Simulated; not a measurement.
# Ti: the γ surface of a lattice plane, part 2 of 3

How does the energy of Ti (Im-3m, No. 229; 4 atoms in the cell) change over two coordinates at once? A grid of runs gives the map.

DFT LDA, scalar-relativistic, plane waves, PAW.

## 4. The relaxation

The input, input.yaml:

```yaml
crystal:
  lattice:
    - [-1.583883697, 1.583883697, 1.583883697]
    - [1.583883697, -1.583883697, 1.583883697]
    - [1.583883697, 1.583883697, -1.583883697]
  atoms:
    - { symbol: Ti, position: [0.0, 0.0, 0.0] }
basis:
  ecutwfc: 520.0
kpoints:
  mp_grid: { grid: [18, 18, 18] }
hamiltonian:
  xc: lda
  pseudopotentials: { kind: paw, paw: { folder: soft_1 } }
scf:
  occupations: { method: gaussian, width: 0.1 }
output:
  forces: true
  stress: true
  eigenvalues: true
  write_density: true
  write_potential: true
  elf: true
  volumetric_format: npy
relax:
  adjacent_minimum: "off"
  f_tol: 0.005
  max_steps: 80
  cell: { stress_tol: 0.05 }
```

Launch:

```
dft run input.yaml --threads 2 --pin off --max-ram 4096MiB --backend cpu --events-out ev --progress --plain --runs-dir out
```

The log of the run:

```text
Warning: <dir> the record states the generating functional pbe (its physics header spells it `PBE`), which answers neither for hamiltonian.xc's functional nor for the lda family's — results may be inconsistent (PPs are generated against a specific XC)
Warning: RAYON_NUM_THREADS=2 ignored (pool sized by the plan → 2); use --threads N
Engine: dft, aarch64-unknown-linux-gnu
Pseudopotentials: kind: paw
Pseudopotential: Ti, paw, valence charge 12, recommended cutoff 420 eV (normal), <dir>
Functional definition: SPW92
  exchange = slater_x
  correlation = pw_c
Crystal: 1 atoms, lattice volume = 15.894 Å³
Basis set: ecut = 520 eV, 429 PW (Γ)
Bands: 10, of which v1, the nominal top of the filled ones, is band 6 counted from 1 (5 counted from 0)
Symmetry: 48 space group operations
Space group: Im-3m (ITA 229), of the structure as read, at distance tolerance 2.5e-5 Å
k-points: 195 of 5832
Non-local potential: Ti, projectors of the file, l = 0: 3, l = 1: 2, l = 2: 3, l = 3: 1
PAW form: soft (Blöchl's): semilocal exchange-correlation on the pseudo side does not see the compensation charge
PAW frozen core: Ti, regenerated for the run's functional, and the local potential with it (the file was generated under x = pbe(κ = 0.804, μ = 0.2195149727645171), c = pbe(β = 0.06672455060314922))
PAW one-centre angular grid: Ti, 590 points (default); XC on 64 Gauss nodes
Initial density: superposition of atomic densities (chi_scale 0.1, normalization cell)
Initial wavefunctions: pseudopotential atomic-orbital guess
Functional: x = slater, c = lda
SCF iter   1: F=—  HF=-2450.391359 eV  |F-HF|=—  |Δ(HF+E_count)|=         —  Δρ=5.46e-2  dr2=4.85e-1  ethr=3.10e-3  ⟨swp⟩=4.5  Hψ=10359  notcnv=0
preconditioner: auto → none  [metal: Δε(μ)=0.020 eV  Ē_g=4.830 eV  σ=0.100 eV  W_gap=0.11  n_scr=0 (ndim 8)  ℏωp=18.6 eV  f_vac=0.000  D(μ)=1.85/eV (n_scr^D=18)]
SCF iter   2: F=—  HF=-2450.237677 eV  |F-HF|=—  |Δ(HF+E_count)|=   1.54e-1  Δρ=1.59e-2  dr2=2.62e-2  ethr=3.10e-3  ⟨swp⟩=3.0  Hψ=5408  notcnv=0  defer=22
SCF iter   3: F=—  HF=-2450.225721 eV  |F-HF|=—  |Δ(HF+E_count)|=   1.20e-2  Δρ=3.01e-3  dr2=8.14e-4  ethr=2.18e-4  ⟨swp⟩=2.1  Hψ=3521  notcnv=0  defer=22
SCF iter   4: F=—  HF=-2450.225181 eV  |F-HF|=—  |Δ(HF+E_count)|=   5.40e-4  Δρ=5.62e-4  dr2=3.88e-5  ethr=6.79e-6  ⟨swp⟩=2.0  Hψ=3066  notcnv=0  defer=22
SCF iter   5: F=—  HF=-2450.225177 eV  |F-HF|=—  |Δ(HF+E_count)|=   4.17e-6  Δρ=8.95e-5  dr2=1.13e-6  ethr=3.24e-7  ⟨swp⟩=2.4  Hψ=2983  notcnv=0  defer=22
SCF iter   6: F=-2450.225177 eV  HF=-2450.225177 eV  |F-HF|=3.77e-9  |Δ(HF+E_count)|=   4.91e-7  Δρ=4.81e-6  dr2=2.72e-9  ethr=8.33e-10  ⟨swp⟩=8.2  Hψ=12223  notcnv=0
SCF 1 converged in 6 iterations: F = -2450.225177 eV  dr2 = 2.72e-9
relax step   1: F+E_penalty+E_count = -2450.22517654 eV  Δ(F+E_penalty+E_count) = +0.000e0 eV  max|allowed force component| = 0.000e0 eV/Å  Δτ_max = 0.0000 Å  P = -0.312 GPa  Ω = 15.894 Å³  (6 SCF iters, dr2 threshold 1.00e-7 eV, accepted)
Crystal: 1 atoms, lattice volume = 15.835 Å³
Initial density: handed on by an earlier stage of this run
Initial wavefunctions: those handed on with the density
iter 1 solved again at ethr=6.79e-9 eV; its pass at ethr=3.10e-3 eV (dr2=8.15e-7 eV) is discarded
SCF iter   1: F=—  HF=-2450.225216 eV  |F-HF|=—  |Δ(HF+E_count)|=         —  Δρ=9.13e-5  dr2=1.13e-6  ethr=6.79e-9  ⟨swp⟩=2.0  Hψ=13251  notcnv=0
preconditioner: auto → none  [metal: Δε(μ)=0.004 eV  Ē_g=4.503 eV  σ=0.100 eV  W_gap=0.02  n_scr=0 (ndim 8)  ℏωp=18.7 eV  f_vac=0.000  D(μ)=2.14/eV (n_scr^D=42)]
SCF iter   2: F=—  HF=-2450.225217 eV  |F-HF|=—  |Δ(HF+E_count)|=   9.09e-7  Δρ=6.58e-5  dr2=3.17e-7  ethr=6.79e-9  ⟨swp⟩=2.0  Hψ=3152  notcnv=0
SCF iter   3: F=—  HF=-2450.225217 eV  |F-HF|=—  |Δ(HF+E_count)|=   3.57e-7  Δρ=1.71e-5  dr2=1.17e-8  ethr=8.33e-10  ⟨swp⟩=7.7  Hψ=11775  notcnv=0
SCF iter   4: F=-2450.225218 eV  HF=-2450.225218 eV  |F-HF|=2.13e-8  |Δ(HF+E_count)|=   1.05e-7  Δρ=8.73e-6  dr2=3.10e-9  ethr=9.76e-11  ⟨swp⟩=6.7  Hψ=10532  notcnv=0
SCF 2 converged in 4 iterations: F = -2450.225218 eV  dr2 = 3.10e-9
relax step   2: F+E_penalty+E_count = -2450.22521760 eV  Δ(F+E_penalty+E_count) = -4.106e-5 eV  max|allowed force component| = 0.000e0 eV/Å  Δτ_max = 0.0000 Å  P = +0.133 GPa  Ω = 15.835 Å³  energy of the carried Pulay correction = +7.562e-6 eV  (4 SCF iters, dr2 threshold 1.00e-7 eV, accepted)
Crystal: 1 atoms, lattice volume = 15.852 Å³
iter 1 solved again at ethr=4.29e-10 eV; its pass at ethr=3.10e-3 eV (dr2=5.15e-8 eV) is discarded
SCF iter   1: F=—  HF=-2450.225222 eV  |F-HF|=—  |Δ(HF+E_count)|=         —  Δρ=2.23e-5  dr2=7.98e-8  ethr=4.29e-10  ⟨swp⟩=2.0  Hψ=12813  notcnv=0
preconditioner: auto → none  [metal: Δε(μ)=0.003 eV  Ē_g=4.498 eV  σ=0.100 eV  W_gap=0.02  n_scr=0 (ndim 8)  ℏωp=18.7 eV  f_vac=0.000  D(μ)=2.14/eV (n_scr^D=42)]
SCF iter   2: F=-2450.225223 eV  HF=-2450.225222 eV  |F-HF|=1.01e-8  |Δ(HF+E_count)|=   1.56e-8  Δρ=1.40e-5  dr2=1.56e-8  ethr=3.67e-10  ⟨swp⟩=4.5  Hψ=9608  notcnv=0
SCF 3 converged in 2 iterations: F = -2450.225223 eV  dr2 = 1.56e-8
relax step   3: F+E_penalty+E_count = -2450.22522251 eV  Δ(F+E_penalty+E_count) = -4.904e-6 eV  max|allowed force component| = 0.000e0 eV/Å  Δτ_max = 0.0000 Å  P = -0.002 GPa  Ω = 15.852 Å³  energy of the carried Pulay correction = +5.308e-6 eV  (2 SCF iters, dr2 threshold 4.40e-8 eV, accepted)
Initial wavefunctions: pseudopotential atomic-orbital guess (no wavefunctions were taken with the density)
iter 1 solved again at ethr=1.90e-10 eV; its pass at ethr=3.10e-3 eV (dr2=2.29e-8 eV) is discarded
SCF iter   1: F=—  HF=-2450.225217 eV  |F-HF|=—  |Δ(HF+E_count)|=         —  Δρ=1.44e-5  dr2=1.56e-8  ethr=1.90e-10  ⟨swp⟩=3.0  Hψ=16498  notcnv=0
SCF iter   2: F=—  HF=-2450.225217 eV  |F-HF|=—  |Δ(HF+E_count)|=   1.04e-8  Δρ=3.74e-6  dr2=6.21e-10  ethr=1.30e-10  ⟨swp⟩=2.7  Hψ=3102  notcnv=0
SCF iter   3: F=—  HF=-2450.225217 eV  |F-HF|=—  |Δ(HF+E_count)|=   4.26e-9  Δρ=3.13e-6  dr2=9.91e-10  ethr=5.17e-12  ⟨swp⟩=2.0  Hψ=3154  notcnv=0
SCF iter   4: F=-2450.225217 eV  HF=-2450.225217 eV  |F-HF|=2.73e-12  |Δ(HF+E_count)|=  4.26e-10  Δρ=1.61e-7  dr2=2.83e-12  ethr=1.00e-12  ⟨swp⟩=3.4  Hψ=8120  notcnv=0
SCF 4 converged in 4 iterations: F = -2450.225217 eV  dr2 = 2.83e-12
relax step   4: F+E_penalty+E_count = -2450.22521733 eV  Δ(F+E_penalty+E_count) = +5.172e-6 eV  max|allowed force component| = 0.000e0 eV/Å  Δτ_max = 0.0000 Å  P = -0.001 GPa  Ω = 15.852 Å³  stress off target by 1.16e-3 GPa  SCF on the basis re-selected at this cell (its energy is not comparable with the rows above)  (4 SCF iters)
basis re-selected at this cell: Δ(F+E_penalty+E_count) = +5.172e-6 eV, ΔP = +0.001 GPa vs the last step (what re-selecting the basis moved, of the pressure what is left beyond the Pulay correction that the steps carried, after the strain that the cell walked since its last selection, with what the two solves' SCF thresholds leave and, on support functions, any second-order correction that the steps lacked; it is no measure of the basis error at this ecutwfc). This SCF's stress stands 1.16e-3 GPa from its target on what of the cell is left free (relax.cell.stress_tol is 5.00e-2 GPa) and its largest allowed force component is 0.00e0 eV/Å (relax.f_tol is 5.00e-3 eV/Å): within both
SCF converged after 4 iterations
Free energy (F): -2450.225217 eV
Harris-Foulkes:  -2450.225217 eV  (|F-HF|=2.73e-12)
Internal energy: -2450.214495 eV  (E = F + TS)
E sigma→0 (E₀):  -2450.219856 eV
Entropy (-TS):   -0.010722 eV (-10.722 meV/atom)
Fermi energy:    14.179395 eV
--- Per-component energies (eV) ---
  E_band       = -139.862219
  E_kinetic    = 283.736681
  E_local      = -827.613935  (includes V_loc(G=0)·N_el)
  E_nonlocal   = 65.543064
  E_hartree    = 330.145029
  E_xc         = -115.711153
  E_vxc        = -145.806303  (∫ρ·V_xc dr)
  E_paw        = -994.521362  (= ΣΔE_a)
  E_vpaw       = -176.011787  (= ΣTr[D̂ρ^β])
  E_aug_tail   = -0.000027  (compensation charges beyond the density's cutoff)
  E_ewald      = -1192.118743
  E_core_change = 0.325951  (= ΣΔE_core)
  E_smearing   = -0.010722  (= −TS)
  E_closure    = 0.000000  (closes the sum)
  Σ components = -2450.225217   (vs F -2450.225217, Δ=0.00e0)
--- Forces (eV/Å), atoms counted from 1 ---
  atom   1  Ti    -0.00000000    -0.00000000     0.00000000
  max |Σ_I F_I| component: 5.55e-32 eV/Å
--- Stress (GPa, compression-positive) ---
       -0.001158      -0.000000       0.000000
       -0.000000      -0.001158       0.000000
        0.000000       0.000000      -0.001158
  P = ⅓ Tr σ = -0.0012 GPa (-0.012 kbar)
--- Band table (eV; the first three rows and the last of 195) ---
  k-point 0: bands = ["-41.5613", "-17.5992", "-17.5992", "-17.5992", "8.1655", "15.2130", "15.2130", "15.2130", "17.2032", "17.2032"]
  k-point 1: bands = ["-41.5553", "-17.6287", "-17.6081", "-17.5994", "8.2808", "15.1575", "15.1989", "15.3009", "17.1359", "17.2064"]
  k-point 2: bands = ["-41.5382", "-17.7131", "-17.6335", "-17.6001", "8.6171", "15.0016", "15.1368", "15.5598", "16.9829", "17.2183"]
  k-point 194: bands = ["-41.2235", "-18.2283", "-18.2283", "-18.2283", "11.7495", "11.7495", "18.5716", "18.5716", "18.5716", "23.3441"]
--- Relaxed structure (3 steps of the walk, 3 accepted, 1 SCFs on fresh bases) ---
  F+E_penalty+E_count = -2450.22521733 eV   max|allowed force component| = 0.000e0 eV/Å   (the final SCF, on the basis selected at the relaxed cell)
  cell:  # Å, volume = 15.8524 Å³
    - [-1.5825035763739397, 1.5825035763739397, 1.5825035763739397]
    - [1.5825035763739397, -1.5825035763739397, 1.5825035763739397]
    - [1.5825035763739397, 1.5825035763739397, -1.5825035763739397]
  atoms:
    - { symbol: Ti, position: [0.0, 0.0, 0.0] }
```

It took 10 s on 2 threads of Arm Neoverse N1, shared host; peak memory 0.34 GiB.

Relaxation path:

```csv
step,energy from step 1 (eV/cell),largest force component (eV/Å),pressure (GPa),volume (Å³)
1,0.0000,0.0000,-0.31,15.89
2,0.0000,0.0000,0.13,15.83
3,0.0000,0.0000,0.00,15.85
4,0.0000,0.0000,0.00,15.85
```

Step 1 is the start. Step 4 repeats the geometry before it on a plane-wave basis chosen anew for that cell, so its energy need not be comparable with the rows above.

Lengths and angles in the start's conventional setting:

|  | before | after | change |
| --- | --- | --- | --- |
| a (Å) | 3.168 | 3.165 | -0.1 % |
| b (Å) | 3.168 | 3.165 | -0.1 % |
| c (Å) | 3.168 | 3.165 | -0.1 % |
| volume (Å³/atom) | 15.89 | 15.85 | -0.3 % |
| shortest distance (Å) | 2.743 | 2.741 | -0.1 % |
| space group (0.01 Å) | Im-3m | Im-3m | same |

The run keeps the 48 symmetry operations of the start, so it could not have lowered the symmetry.

The maps below are laid out on this run's own conventional cell (a, b, c = 3.165, 3.165, 3.165 Å).

Density in a lattice plane of the grid's cell (edges 3.17 and 3.17 Å, at 0.000 of the third edge), which holds Ti.

Ten even steps from '0' (0.19 e/Å³) to '9' (12.27 e/Å³):
```
987531000000000000013578
765421000000000000012456
443210000000000000001234
221100000000000000000112
000000000000000000000000
000000000000000000000000
000000000000000000000000
000000000000000000000000
000000000000000000000000
000000000000000000000000
000000000000000000000000
000000000000000000000000
000000000000000000000000
000000000000000000000000
000000000000000000000000
221100000000000000000112
443210000000000000001234
765421000000000000012456
987531000000000000013578
997632000000000000023679
```
Columns run along the first of these edges and rows up along the second, over one cell in 24 and 20 even steps from the bottom left corner. Atoms in the plane (fractional): Ti at (0.00, 0.00).

ELF in the same plane.

Values, 12 rows by 12 columns:
```
0.67 0.71 0.67 0.34 0.15 0.31 0.47 0.31 0.15 0.34 0.67 0.71
0.71 0.67 0.48 0.20 0.19 0.40 0.54 0.40 0.19 0.19 0.48 0.67
0.41 0.34 0.20 0.14 0.29 0.49 0.57 0.49 0.29 0.14 0.19 0.34
0.15 0.15 0.19 0.29 0.43 0.52 0.54 0.52 0.44 0.29 0.19 0.15
0.27 0.31 0.40 0.49 0.52 0.49 0.47 0.49 0.52 0.49 0.40 0.31
0.44 0.47 0.54 0.57 0.54 0.47 0.44 0.47 0.54 0.57 0.54 0.47
0.27 0.31 0.40 0.49 0.52 0.49 0.47 0.49 0.52 0.49 0.40 0.31
0.15 0.15 0.19 0.29 0.44 0.52 0.54 0.52 0.43 0.29 0.19 0.15
0.41 0.34 0.19 0.14 0.29 0.49 0.57 0.49 0.29 0.14 0.20 0.34
0.71 0.67 0.48 0.19 0.19 0.40 0.54 0.40 0.19 0.20 0.48 0.67
0.67 0.71 0.67 0.34 0.15 0.31 0.47 0.31 0.15 0.34 0.67 0.71
0.55 0.67 0.71 0.41 0.15 0.27 0.44 0.27 0.15 0.41 0.71 0.67
```
Columns run along the first of these edges and rows up along the second, over one cell in 12 and 12 even steps from the bottom left corner. Atoms in the plane (fractional): Ti at (0.00, 0.00).

Both are smooth fields of the valence electrons: close to the nuclei they are not physical.

Maxima of ELF outside the ion cores: 0.57 between the atoms, 1.8 Å from Ti.

## 5. Changed: xc_grid 4, mp_grid.grid [27, 27, 27], occupations.method fermi_dirac, occupations.width 0.15, ecutwfc left out

Edit input.yaml of step 4 so:

```diff
@@ -8,5 +8,5 @@
 basis:
-  ecutwfc: 520.0
+  xc_grid: 4
 kpoints:
-  mp_grid: { grid: [18, 18, 18] }
+  mp_grid: { grid: [27, 27, 27] }
 hamiltonian:
@@ -15,11 +15,7 @@
 scf:
-  occupations: { method: gaussian, width: 0.1 }
+  occupations: { method: fermi_dirac, width: 0.15 }
 output:
   forces: true
+  eigenvalues: true
   stress: true
-  eigenvalues: true
-  write_density: true
-  write_potential: true
-  elf: true
-  volumetric_format: npy
 relax:
```

Launch:

```
dft run input.yaml --threads 2 --pin off --max-ram 4096MiB --backend cpu --events-out ev --progress --plain --runs-dir out
```

The log of the run (excerpt; [...] marks lines left out):

```text
Warning: <dir> the record states the generating functional pbe (its physics header spells it `PBE`), which answers neither for hamiltonian.xc's functional nor for the lda family's — results may be inconsistent (PPs are generated against a specific XC)
Warning: RAYON_NUM_THREADS=2 ignored (pool sized by the plan → 2); use --threads N
[...]
[... 3 set-up lines as earlier in the session ...]
[...]
Crystal: 1 atoms, lattice volume = 15.894 Å³
[...]
--- Band table (eV; the first three rows and the last of 560) ---
  k-point 0: bands = ["-41.7113", "-17.7626", "-17.7626", "-17.7626", "8.0378", "15.0690", "15.0690", "15.0690", "17.0391", "17.0391"]
[...]
--- Relaxed structure (3 steps of the walk, 3 accepted, 1 SCFs on fresh bases) ---
  F+E_penalty+E_count = -2450.29533567 eV   max|allowed force component| = 0.000e0 eV/Å   (the final SCF, on the basis selected at the relaxed cell)
  cell:  # Å, volume = 15.9875 Å³
    - [-1.586986926274528, 1.586986926274528, 1.586986926274528]
    - [1.586986926274528, -1.586986926274528, 1.586986926274528]
    - [1.586986926274528, 1.586986926274528, -1.586986926274528]
  atoms:
    - { symbol: Ti, position: [0.0, 0.0, 0.0] }
```

It took 20 s on 2 threads of Arm Neoverse N1, shared host; peak memory 0.4 GiB.

| run | ending | energy change | pressure (GPa) | gap (eV) | force (eV/Å) | cycles | time |
| --- | --- | --- | --- | --- | --- | --- | --- |
| step 4 | converged | 0 | 0.0 | 0.00 | 0.00 | - | 10 s |
| variant | converged | +0.2 meV/atom (σ→0) | 0.0 | 0.00 | 0.00 | 18 | 20 s |

Changing the numerical grids, k-point mesh, smearing and cutoff moves the energy by +0.2 meV/atom (σ→0 values), and the final volume goes from 15.85 to 15.99 Å³. More than one kind of setting changed, and this run alone doesn't tell their shares apart.

## 6. Reference cell: the relaxed cell repeated 4 times

The input, input.yaml:

```yaml
crystal:
  lattice:
    - [-1.5825035764, 1.5825035764, -1.5825035764]
    - [-1.5825035764, -1.5825035764, 1.5825035764]
    - [0.0, 6.3300143055, 6.3300143055]
  atoms:
    - { symbol: Ti, position: [0.0, 0.0, 0.0] }
    - { symbol: Ti, position: [0.5, 0.5, 0.25] }
    - { symbol: Ti, position: [0.0, 0.0, 0.5] }
    - { symbol: Ti, position: [0.5, 0.5, 0.75] }
basis:
  ecutwfc: 520.0
kpoints:
  mp_grid: { grid: [17, 17, 5] }
hamiltonian:
  xc: lda
  pseudopotentials: { kind: paw, paw: { folder: soft_1 } }
scf:
  occupations: { method: gaussian, width: 0.15 }
output:
  forces: true
  stress: true
  eigenvalues: true
```

Launch:

```
dft run input.yaml --threads 2 --pin off --max-ram 4096MiB --backend cpu --events-out ev --progress --plain --runs-dir out
```

The log of the run (excerpt; [...] marks lines left out):

```text
Warning: <dir> the record states the generating functional pbe (its physics header spells it `PBE`), which answers neither for hamiltonian.xc's functional nor for the lda family's — results may be inconsistent (PPs are generated against a specific XC)
Warning: RAYON_NUM_THREADS=2 ignored (pool sized by the plan → 2); use --threads N
[...]
[... 3 set-up lines as earlier in the session ...]
[...]
Crystal: 4 atoms, lattice volume = 63.409 Å³
Basis set: ecut = 520 eV, 1725 PW (Γ)
[...]
E sigma→0 (E₀):  -9800.882547 eV
Entropy (-TS):   -0.089727 eV (-22.432 meV/atom)
Fermi energy:    14.180161 eV
[...]
--- Forces (eV/Å), atoms counted from 1 ---
  atom   1  Ti     0.00000000     0.00000000     0.00000000
  atom   2  Ti    -0.00000000     0.00000000    -0.00000000
  atom   3  Ti     0.00000000     0.00000000     0.00000000
  atom   4  Ti    -0.00000000     0.00000000    -0.00000000
[...]
--- Stress (GPa, compression-positive) ---
        0.049219       0.000000       0.000000
        0.000000       0.096207      -0.001779
        0.000000      -0.001779       0.096207
  P = ⅓ Tr σ = 0.0805 GPa (0.805 kbar)
--- Band table (eV; the first three rows and the last of 243) ---
[...]
```

Run time: 28 s. Hardware: 2 threads of Arm Neoverse N1, shared host; peak memory 0.66 GiB.

## 7. The grid

Gamma surface: rigid slide across a plane, one fault a cell; the plane is (0 1 1) of the conventional cell.

The axes are (1) slide along a1: 6 values from 0.000 to 0.833, periodic; (2) slide along a2: 6 values from 0.000 to 0.833, periodic.

Nothing else is relaxed (rigid halves, spacing across the cut fixed). Energies count from the perfect crystal. Points are written as (first, second).

The two vectors of the plane (Å): (-1.583, 1.583, -1.583); (-1.583, -1.583, 1.583).

Of the runs on the grid, 7 are shown in the steps below; the others differ only in the two coordinates.

## 8. Grid point (0/6, 2/6) of the map's two axes

The input, input.yaml:

```yaml
crystal:
  lattice:
    - [-1.5825035764, 1.5825035764, -1.5825035764]
    - [-1.5825035764, -1.5825035764, 1.5825035764]
    - [-0.5275011921, 5.8025131134, 6.8575154976]
  atoms:
    - { symbol: Ti, position: [0.0, -0.2916666667, 0.875] }
    - { symbol: Ti, position: [0.5, 0.4583333333, 0.125] }
    - { symbol: Ti, position: [0.0, -0.125, 0.375] }
    - { symbol: Ti, position: [0.5, 0.2916666667, 0.625] }
basis:
  ecutwfc: 520.0
kpoints:
  mp_grid: { grid: [17, 17, 5] }
hamiltonian:
  xc: lda
  pseudopotentials: { kind: paw, paw: { folder: soft_1 } }
scf:
  occupations: { method: gaussian, width: 0.15 }
output:
  forces: true
  stress: true
  eigenvalues: true
  write_density: true
  write_potential: true
  elf: true
  volumetric_format: npy
```

Launch:

```
dft run input.yaml --threads 2 --pin off --max-ram 4096MiB --backend cpu --events-out ev --progress --plain --runs-dir out
```

The log of the run (excerpt; [...] marks lines left out):

```text
Warning: <dir> the record states the generating functional pbe (its physics header spells it `PBE`), which answers neither for hamiltonian.xc's functional nor for the lda family's — results may be inconsistent (PPs are generated against a specific XC)
Warning: RAYON_NUM_THREADS=2 ignored (pool sized by the plan → 2); use --threads N
[...]
[... 3 set-up lines as earlier in the session ...]
[...]
Crystal: 4 atoms, lattice volume = 63.409 Å³
Basis set: ecut = 520 eV, 1689 PW (Γ)
[...]
E sigma→0 (E₀):  -9800.822306 eV
Entropy (-TS):   -0.084230 eV (-21.058 meV/atom)
Fermi energy:    14.190722 eV
[...]
--- Forces (eV/Å), atoms counted from 1 ---
  atom   1  Ti    -0.24091803    -0.18711809    -0.13594695
  atom   2  Ti     0.24091803     0.18711809     0.13594695
  atom   3  Ti    -0.05287571    -0.04130860    -0.07488690
  atom   4  Ti     0.05287571     0.04130860     0.07488690
[...]
--- Stress (GPa, compression-positive) ---
       -1.208622       0.322262       0.497535
        0.322262       1.349448      -0.589602
        0.497536      -0.589602       0.344521
  P = ⅓ Tr σ = 0.1618 GPa (1.618 kbar)
--- Band table (eV; the first three rows and the last of 723) ---
[...]
```

Wall time 1.9 min (2 threads of Arm Neoverse N1, shared host); peak memory 1.3 GiB.

Density in a lattice plane of the grid's cell (edges 2.74 and 9.00 Å, at 0.000 of the third edge), which holds Ti.

Values in e/Å³, 12 rows by 6 columns:
```
0.55 0.20 0.33 2.57 7.57 4.61
0.79 0.23 0.29 1.81 7.07 5.49
0.22 0.20 0.20 0.21 0.27 0.28
0.20 0.21 0.21 0.21 0.20 0.19
0.20 0.21 0.21 0.21 0.20 0.20
0.25 0.20 0.20 0.20 0.24 0.30
4.57 0.62 0.22 0.32 2.64 7.50
5.66 0.89 0.23 0.27 1.91 7.18
0.28 0.21 0.20 0.20 0.22 0.28
0.19 0.20 0.21 0.21 0.21 0.20
0.18 0.19 0.21 0.23 0.23 0.20
0.18 0.18 0.20 0.26 0.31 0.23
```
Columns run along the first of these edges and rows up along the second, over one cell in 6 and 12 even steps from the bottom left corner. Atoms in the plane (fractional): Ti at (0.71, 0.87), Ti at (0.87, 0.38).

ELF in the same plane.

Ten even steps from ' ' (0.11) to '@' (0.73):
```
  ::::  --####--
--    ..@@@@@@@@
==  ....%%@@@@@@
  ::==....**%%++
::++##++::    ..
==========++++++
--......::==++==
--::....::--++++
++========++++++
..--****==..  ..
++  ::==  ::**##
@@**  ..  ##@@%%
@@##  ..  **@@%%
**::..==::  ==##
  ..==****--..  
**++======++++**
++--......::--++
==--::..::----==
**++++++++++++++
--****--....  ..
```
Columns run along the first of these edges and rows up along the second, over one cell in 8 and 20 even steps from the bottom left corner. Atoms in the plane (fractional): Ti at (0.71, 0.87), Ti at (0.87, 0.38).

Both are smooth fields of the valence electrons: close to the nuclei they are not physical.

Outside the cores ELF peaks at 0.64 between the atoms, 1.9 Å from Ti.

On the map this point reads 142 mJ/m².

[end of part 2 of 3]
